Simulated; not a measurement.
**TaAgO3: a two-dimensional strain map**

This session takes TaAgO3 and sets out to map the energy over biaxial and axial strain.

Method: DFT LDA, scalar-relativistic, plane waves, PAW.

### 1 The system as given

It takes space group Pm-3m (No. 221, cubic). Conventional cell: a = 3.999 Å, b = 3.999 Å, c = 3.999 Å, α = 90.00°, β = 90.00°, γ = 90.00°. Ta (site symmetry m-3m) has 6 O at 2.00 Å as nearest neighbours. Ag (site symmetry m-3m) is surrounded by 12 O at 2.83 Å. O (site symmetry 4/mmm) has 2 Ta at 2.00 Å and 4 Ag at 2.83 Å as nearest neighbours.

As a file:

```
Ta Ag O
1.0
     3.99937    0.00000    0.00000
     0.00000    3.99937    0.00000
     0.00000    0.00000    3.99937
Ta Ag O
1 1 3
Direct
  0.00000 0.00000 0.00000
  0.50000 0.50000 0.50000
  0.00000 0.00000 0.50000
  0.00000 0.50000 0.00000
  0.50000 0.00000 0.00000
```

It goes back to an entry of the Materials Project, which need not be the stable form.

The cell is taken as given, not relaxed at this level.

### 2 Zero of energy

Reference values: F = -18808.6319 eV; pressure -12.62 GPa; largest force 0.000 eV/Å; gap on the mesh 1.48 eV. It was computed beforehand with the settings of the runs below.

### 3 Next: a two-dimensional strain map

The cell is strained by p along both x and y and by q along z, with fractional coordinates fixed.

### 4 At p = -0.050, q = -0.050

Contents of input.yaml:

```yaml
crystal:
  lattice:
    - [3.7994015, 0.0, 0.0]
    - [0.0, 3.7994015, 0.0]
    - [0.0, 0.0, 3.7994015]
  atoms:
    - { symbol: Ta, position: [0.0, 0.0, 0.0] }
    - { symbol: Ag, position: [0.5, 0.5, 0.5] }
    - { symbol: O, position: [0.0, 0.0, 0.5] }
    - { symbol: O, position: [0.0, 0.5, 0.0] }
    - { symbol: O, position: [0.5, 0.0, 0.0] }
basis:
  ecutwfc: 420
kpoints:
  mp_grid: { grid: [8, 8, 8] }
hamiltonian:
  xc: lda
scf:
  occupations: { method: gaussian, width: 0.05 }
output:
  forces: true
  stress: true
  eigenvalues: true
```

On the command line:

```
dft run input.yaml --threads 1 --pin off --max-ram 1228MiB --backend cpu --events-out ev --progress --plain --runs-dir out
```

Output, cut to the lines that bear on the results:

```text
Warning: RAYON_NUM_THREADS=1 ignored (pool sized by the plan → 1); use --threads N
[...]
Pseudopotentials: kind: paw
Pseudopotential: Ta, paw, valence charge 13, recommended cutoff 420 eV (normal), Ta.paw
Pseudopotential: Ag, paw, valence charge 19, recommended cutoff 420 eV (normal), Ag.paw
Pseudopotential: O, paw, valence charge 6, recommended cutoff 420 eV (normal), O.paw
Functional definition: SPW92
[...]
Crystal: 5 atoms, lattice volume = 54.846 Å³
Basis set: ecut = 420 eV, 1045 PW (Γ)
Bands: 30, of which v1, the nominal top of the filled ones, is band 25 counted from 1 (24 counted from 0)
Symmetry: 48 space group operations
Space group: Pm-3m (ITA 221), of the structure as read, at distance tolerance 3.8e-5 Å
k-points: 35 of 512
[...]
SCF iter   1: F=—  HF=-18808.423692 eV  |F-HF|=—  |Δ(HF+E_count)|=         —  Δρ=2.00e-2  dr2=1.99e-1  ethr=1.77e-3  ⟨swp⟩=6.1  Hψ=4095  notcnv=0
[...]
SCF iter   7: F=-18808.371990 eV  HF=-18808.371990 eV  |F-HF|=2.55e-11  |Δ(HF+E_count)|=   2.03e-8  Δρ=3.23e-6  dr2=4.60e-9  ethr=2.00e-10  ⟨swp⟩=4.5  Hψ=3574  notcnv=0
[...]
SCF converged after 7 iterations
Free energy (F): -18808.371990 eV
[...]
E sigma→0 (E₀):  -18808.371990 eV
Fermi energy:    13.776907 eV
[...]
--- Forces (eV/Å), atoms counted from 1 ---
  atom   1  Ta     0.00000000     0.00000000     0.00000000
  atom   2  Ag     0.00000000    -0.00000000     0.00000000
  atom   3  O      0.00000000    -0.00000000     0.00000000
  atom   4  O      0.00000000    -0.00000000    -0.00000000
  atom   5  O     -0.00000000    -0.00000000    -0.00000000
[...]
--- Stress (GPa, compression-positive) ---
       27.171767       0.000000       0.000000
        0.000000      27.171767       0.000000
        0.000000       0.000000      27.171767
  P = ⅓ Tr σ = 27.1718 GPa (271.718 kbar)
--- Band table (eV; the first three rows and the last of 35) ---
[...]
```

Run time: 3 s. Hardware: 1 thread of an x86-64 CPU, shared host; peak memory 0.48 GiB.

### 5 Point p = -0.050, q = 0.000

Edit input.yaml of step 4 so:

```diff
@@ -4,3 +4,3 @@
     - [0.0, 3.7994015, 0.0]
-    - [0.0, 0.0, 3.7994015]
+    - [0.0, 0.0, 3.99937]
   atoms:
```

On the command line:

```
dft run input.yaml --threads 1 --pin off --max-ram 1228MiB --backend cpu --events-out ev --progress --plain --runs-dir out
```

Output, cut to the lines that bear on the results:

```text
Warning: RAYON_NUM_THREADS=1 ignored (pool sized by the plan → 1); use --threads N
[...]
Pseudopotentials: kind: paw
Pseudopotential: Ta, paw, valence charge 13, recommended cutoff 420 eV (normal), Ta.paw
Pseudopotential: Ag, paw, valence charge 19, recommended cutoff 420 eV (normal), Ag.paw
Pseudopotential: O, paw, valence charge 6, recommended cutoff 420 eV (normal), O.paw
Functional definition: SPW92
[...]
Crystal: 5 atoms, lattice volume = 57.733 Å³
Basis set: ecut = 420 eV, 1117 PW (Γ)
Bands: 30, of which v1, the nominal top of the filled ones, is band 25 counted from 1 (24 counted from 0)
Symmetry: 16 space group operations
Space group: P4/mmm (ITA 123), of the structure as read, at distance tolerance 3.9e-5 Å
k-points: 75 of 512
[...]
SCF iter   1: F=—  HF=-18808.629721 eV  |F-HF|=—  |Δ(HF+E_count)|=         —  Δρ=2.04e-2  dr2=2.22e-1  ethr=1.77e-3  ⟨swp⟩=6.0  Hψ=8832  notcnv=0
[...]
SCF iter   8: F=-18808.573980 eV  HF=-18808.573980 eV  |F-HF|=1.17e-9  |Δ(HF+E_count)|=   6.76e-9  Δρ=2.66e-6  dr2=4.45e-9  ethr=2.00e-10  ⟨swp⟩=4.0  Hψ=7420  notcnv=0
[...]
SCF converged after 8 iterations
Free energy (F): -18808.573980 eV
[...]
E sigma→0 (E₀):  -18808.573980 eV
Fermi energy:    12.831978 eV
[...]
--- Forces (eV/Å), atoms counted from 1 ---
  atom   1  Ta     0.00000000     0.00000000     0.00000000
  atom   2  Ag     0.00000000     0.00000000     0.00000000
  atom   3  O      0.00000000     0.00000000     0.00000000
  atom   4  O      0.00000000     0.00000000     0.00000000
  atom   5  O     -0.00000000    -0.00000000     0.00000000
[...]
--- Stress (GPa, compression-positive) ---
       19.182084       0.000000       0.000000
        0.000000      19.182084       0.000000
        0.000000       0.000000      -2.130301
  P = ⅓ Tr σ = 12.0780 GPa (120.780 kbar)
--- Band table (eV; the first three rows and the last of 75) ---
[...]
```

It took 6.2 s on 1 thread of an x86-64 CPU, shared host; peak memory 0.52 GiB.

### 6 Point p = -0.050, q = 0.050

Edit input.yaml of step 5 so:

```diff
@@ -4,3 +4,3 @@
     - [0.0, 3.7994015, 0.0]
-    - [0.0, 0.0, 3.99937]
+    - [0.0, 0.0, 4.1993385]
   atoms:
```

On the command line:

```
dft run input.yaml --threads 1 --pin off --max-ram 1228MiB --backend cpu --events-out ev --progress --plain --runs-dir out
```

Output, cut to the lines that bear on the results:

```text
[...]
SCF converged after 7 iterations
Free energy (F): -18808.370461 eV
[...]
E sigma→0 (E₀):  -18808.370461 eV
Fermi energy:    11.997800 eV
[...]
--- Forces (eV/Å), atoms counted from 1 ---
  atom   1  Ta    -0.00000000    -0.00000000     0.00000000
  atom   2  Ag     0.00000000    -0.00000000     0.00000000
  atom   3  O      0.00000000     0.00000000     0.00000000
  atom   4  O      0.00000000     0.00000000     0.00000000
  atom   5  O     -0.00000000    -0.00000000     0.00000000
[...]
--- Stress (GPa, compression-positive) ---
       12.818414       0.000000       0.000000
        0.000000      12.818414       0.000000
        0.000000       0.000000     -18.823207
  P = ⅓ Tr σ = 2.2712 GPa (22.712 kbar)
--- Band table (eV; the first three rows and the last of 75) ---
[...]
```

Run time: 5.8 s. Hardware: 1 thread of an x86-64 CPU, shared host; peak memory 0.52 GiB.

### 7 Point p = 0.000, q = -0.050

Edit input.yaml of step 6 so:

```diff
@@ -2,5 +2,5 @@
   lattice:
-    - [3.7994015, 0.0, 0.0]
-    - [0.0, 3.7994015, 0.0]
-    - [0.0, 0.0, 4.1993385]
+    - [3.99937, 0.0, 0.0]
+    - [0.0, 3.99937, 0.0]
+    - [0.0, 0.0, 3.7994015]
   atoms:
```

On the command line:

```
dft run input.yaml --threads 1 --pin off --max-ram 1228MiB --backend cpu --events-out ev --progress --plain --runs-dir out
```

Output, cut to the lines that bear on the results:

```text
[...]
SCF converged after 7 iterations
Free energy (F): -18808.656444 eV
[...]
E sigma→0 (E₀):  -18808.656444 eV
Fermi energy:    11.826201 eV
[...]
--- Forces (eV/Å), atoms counted from 1 ---
  atom   1  Ta     0.00000000     0.00000000     0.00000000
  atom   2  Ag     0.00000000    -0.00000000     0.00000000
  atom   3  O      0.00000000    -0.00000000     0.00000000
  atom   4  O      0.00000000     0.00000000     0.00000000
  atom   5  O     -0.00000000     0.00000000     0.00000000
[...]
--- Stress (GPa, compression-positive) ---
       -7.982846       0.000000       0.000000
        0.000000      -7.982846       0.000000
        0.000000       0.000000      12.572355
  P = ⅓ Tr σ = -1.1311 GPa (-11.311 kbar)
--- Band table (eV; the first three rows and the last of 75) ---
[...]
```

Wall time 6.6 s (1 thread of an x86-64 CPU, shared host); peak memory 0.53 GiB.

### 8 Point p = 0.000, q = 0.050

Edit input.yaml of step 7 so:

```diff
@@ -4,3 +4,3 @@
     - [0.0, 3.99937, 0.0]
-    - [0.0, 0.0, 3.7994015]
+    - [0.0, 0.0, 4.1993385]
   atoms:
```

On the command line:

```
dft run input.yaml --threads 1 --pin off --max-ram 1228MiB --backend cpu --events-out ev --progress --plain --runs-dir out
```

Output, cut to the lines that bear on the results:

```text
[...]
SCF converged after 7 iterations
Free energy (F): -18808.228863 eV
[...]
E sigma→0 (E₀):  -18808.228863 eV
Fermi energy:    10.063538 eV
[...]
--- Forces (eV/Å), atoms counted from 1 ---
  atom   1  Ta     0.00000000     0.00000000     0.00000000
  atom   2  Ag     0.00000000     0.00000000     0.00000000
  atom   3  O      0.00000000     0.00000000     0.00000000
  atom   4  O      0.00000000    -0.00000000     0.00000000
  atom   5  O      0.00000000     0.00000000     0.00000000
[...]
--- Stress (GPa, compression-positive) ---
      -16.347952       0.000000       0.000000
        0.000000     -16.347952       0.000000
        0.000000       0.000000     -26.269708
  P = ⅓ Tr σ = -19.6552 GPa (-196.552 kbar)
--- Band table (eV; the first three rows and the last of 75) ---
[...]
```

Run time: 7.2 s. Hardware: 1 thread of an x86-64 CPU, shared host; peak memory 0.54 GiB.

### 9 p = 0.050, q = -0.050

Edit input.yaml of step 8 so:

```diff
@@ -2,5 +2,5 @@
   lattice:
-    - [3.99937, 0.0, 0.0]
-    - [0.0, 3.99937, 0.0]
-    - [0.0, 0.0, 4.1993385]
+    - [4.1993385, 0.0, 0.0]
+    - [0.0, 4.1993385, 0.0]
+    - [0.0, 0.0, 3.7994015]
   atoms:
```

On the command line:

```
dft run input.yaml --threads 1 --pin off --max-ram 1228MiB --backend cpu --events-out ev --progress --plain --runs-dir out
```

Output, cut to the lines that bear on the results:

```text
Warning: RAYON_NUM_THREADS=1 ignored (pool sized by the plan → 1); use --threads N
[...]
Pseudopotentials: kind: paw
Pseudopotential: Ta, paw, valence charge 13, recommended cutoff 420 eV (normal), Ta.paw
Pseudopotential: Ag, paw, valence charge 19, recommended cutoff 420 eV (normal), Ag.paw
Pseudopotential: O, paw, valence charge 6, recommended cutoff 420 eV (normal), O.paw
Functional definition: SPW92
[...]
Crystal: 5 atoms, lattice volume = 67.000 Å³
Basis set: ecut = 420 eV, 1313 PW (Γ)
Bands: 30, of which v1, the nominal top of the filled ones, is band 25 counted from 1 (24 counted from 0)
Symmetry: 16 space group operations
Space group: P4/mmm (ITA 123), of the structure as read, at distance tolerance 4.1e-5 Å
k-points: 75 of 512
[...]
SCF iter   1: F=—  HF=-18808.002039 eV  |F-HF|=—  |Δ(HF+E_count)|=         —  Δρ=2.06e-2  dr2=2.75e-1  ethr=1.77e-3  ⟨swp⟩=5.7  Hψ=8686  notcnv=0
[...]
SCF iter   7: F=-18807.939450 eV  HF=-18807.939450 eV  |F-HF|=1.02e-8  |Δ(HF+E_count)|=   1.21e-7  Δρ=5.06e-6  dr2=2.09e-8  ethr=2.00e-10  ⟨swp⟩=5.1  Hψ=8155  notcnv=0
[...]
SCF converged after 7 iterations
Free energy (F): -18807.939450 eV
[...]
E sigma→0 (E₀):  -18807.939450 eV
Fermi energy:    10.139687 eV
[...]
--- Forces (eV/Å), atoms counted from 1 ---
  atom   1  Ta     0.00000000     0.00000000     0.00000000
  atom   2  Ag     0.00000000     0.00000000     0.00000000
  atom   3  O      0.00000000     0.00000000     0.00000000
  atom   4  O      0.00000000     0.00000000     0.00000000
  atom   5  O      0.00000000    -0.00000000     0.00000000
[...]
--- Stress (GPa, compression-positive) ---
      -26.673876       0.000000       0.000000
        0.000000     -26.673876       0.000000
        0.000000       0.000000       3.161980
  P = ⅓ Tr σ = -16.7286 GPa (-167.286 kbar)
--- Band table (eV; the first three rows and the last of 75) ---
[...]
```

Run time: 7 s. Hardware: 1 thread of an x86-64 CPU, shared host; peak memory 0.54 GiB.

### 10 At p = 0.050, q = 0.000

Edit input.yaml of step 9 so:

```diff
@@ -4,3 +4,3 @@
     - [0.0, 4.1993385, 0.0]
-    - [0.0, 0.0, 3.7994015]
+    - [0.0, 0.0, 3.99937]
   atoms:
```

On the command line:

```
dft run input.yaml --threads 1 --pin off --max-ram 1228MiB --backend cpu --events-out ev --progress --plain --runs-dir out
```

Output, cut to the lines that bear on the results:

```text
[...]
SCF converged after 8 iterations
Free energy (F): -18807.738966 eV
[...]
E sigma→0 (E₀):  -18807.738966 eV
Fermi energy:    9.290343 eV
[...]
--- Forces (eV/Å), atoms counted from 1 ---
  atom   1  Ta     0.00000000     0.00000000     0.00000000
  atom   2  Ag     0.00000000    -0.00000000     0.00000000
  atom   3  O     -0.00000000     0.00000000     0.00000000
  atom   4  O      0.00000000    -0.00000000     0.00000000
  atom   5  O      0.00000000    -0.00000000     0.00000000
[...]
--- Stress (GPa, compression-positive) ---
      -28.957993       0.000000       0.000000
        0.000000     -28.957993       0.000000
        0.000000       0.000000     -19.171230
  P = ⅓ Tr σ = -25.6957 GPa (-256.957 kbar)
--- Band table (eV; the first three rows and the last of 75) ---
[...]
```

Wall time 8 s (1 thread of an x86-64 CPU, shared host); peak memory 0.55 GiB.

### 11 All points together

Energy above the undisturbed cell in meV/atom; points alike by symmetry are filled in, and a dash was not computed:

```
 p \ q  -0.050  -0.025  0.000  0.025  0.050
-0.050    52.0       –   11.6      –   52.3
-0.025       –       –      –      –      –
 0.000    -4.9       –    0.0      –   80.6
 0.025       –       –      –      –      –
 0.050   138.5       –  178.6      –      –
```

Pressure in GPa:

| p \ q | -0.050 | -0.025 | 0.000 | 0.025 | 0.050 |
| --- | --- | --- | --- | --- | --- |
| -0.050 | 27.2 | – | 12.1 | – | 2.3 |
| -0.025 | – | – | – | – | – |
| 0.000 | -1.1 | – | -12.6 | – | -19.7 |
| 0.025 | – | – | – | – | – |
| 0.050 | -16.7 | – | -25.7 | – | – |

Gap on the mesh in eV:

| p \ q | -0.050 | -0.025 | 0.000 | 0.025 | 0.050 |
| --- | --- | --- | --- | --- | --- |
| -0.050 | 1.74 | – | 1.47 | – | 1.12 |
| -0.025 | – | – | – | – | – |
| 0.000 | 1.47 | – | 1.48 | – | 1.35 |
| 0.025 | – | – | – | – | – |
| 0.050 | 1.21 | – | 1.26 | – | – |

### 12 Outcome

| quantity | value |
| --- | --- |
| highest point | 178.6 meV/atom at (p, q) = (0.050, 0.000) |
| lowest point away from the origin | -4.9 meV/atom at (0.000, -0.050) |

**Reading.** Of the points run, the lowest is (0.000, -0.050), 4.9 meV/atom below the undisturbed cell, which was taken as given and not relaxed at this level. The gap on the mesh runs from 1.12 to 1.74 eV over the map. Spin-orbit coupling is left out, which matters for the bands of Ta.
